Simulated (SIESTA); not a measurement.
## BaBrF under changes of volume

One of the cells (25.203 Å³/atom); the others are scaled copies at fixed shape and fractional positions:

```
Ba Br F
1.0
     4.50800    0.00000    0.00000
     0.00000    4.50800    0.00000
     0.00000    0.00000    7.44100
Ba Br F
2 2 2
Cartesian
  0.0000 2.2540 6.0190
  2.2540 0.0000 1.4220
  0.0000 2.2540 2.6066
  2.2540 0.0000 4.8344
  2.2540 2.2540 0.0000
  0.0000 0.0000 0.0000
```

| Quantity | Value |
| --- | --- |
| Program | SIESTA 5.4.2 |
| Functional | LDA |
| Potentials or basis | PseudoDojo 0.4 standard (LDA files) |
| Basis | DZP (energy shift 0.003 Ry; two zetas on semicore shells; d shell added on Ba) |
| Grid cutoff | 800 Ry |
| Energy shift | 0.003 Ry |
| k mesh | 4 × 4 × 3 |
| Occupations | fermi-dirac, width 0.05 eV |
| Spin | no spin polarisation |

```csv
volume (Å³/atom),energy over the lowest point (meV/atom),pressure (GPa),gap on the mesh (eV),largest force (eV/Å)
23.691,0.00,0.0,4.93,0.063
24.195,1.75,-1.1,4.96,0.016
24.699,6.83,-2.1,4.98,0.086
25.203,?,?,?,?
25.707,25.55,-3.8,5.01,0.208
26.211,38.53,-4.5,4.98,0.262
26.715,53.55,-5.1,4.88,0.311
```

What does the run at 25.203 Å³/atom give?

Energy over the lowest point 14.88 meV/atom; pressure -3.0 GPa; gap on the mesh 4.99 eV; largest force 0.150 eV/Å.

Worked out: A Birch-Murnaghan fit of order 3 (a polynomial in V^(-2/3)) to the other rows has its minimum at 23.70 Å³/atom with B0 = V·E''(V) = 56 GPa and B' = 4.8 at fixed shape and positions, which overstates the stiffness. It gives 14.88 meV/atom at 25.203 Å³/atom, against the run's 14.88, and -dE/dV = -3.0 GPa, against -3.0. 

Energies are extrapolated to zero smearing.

Caveats: this set's barium file shifts pressures by up to 1 GPa against other sets; spin-orbit coupling is left out, which moves the levels of the heavy elements; an odd mesh through Γ misses points on the zone boundary, where band edges often lie; the basis of atomic orbitals isn't converged, which shifts pressures, moduli and gaps.

Time and hardware: 7 timed runs behind this (LDA single point; inputs of 6 atoms) took 65 to 71 s of wall time each (median 70 s), on one thread of Intel Xeon 6975P-C (Granite Rapids). Launch command of the longest: `siesta BaBrF.fdf > BaBrF.out 2>&1`. The hosts were shared with other jobs, which can slow a run.
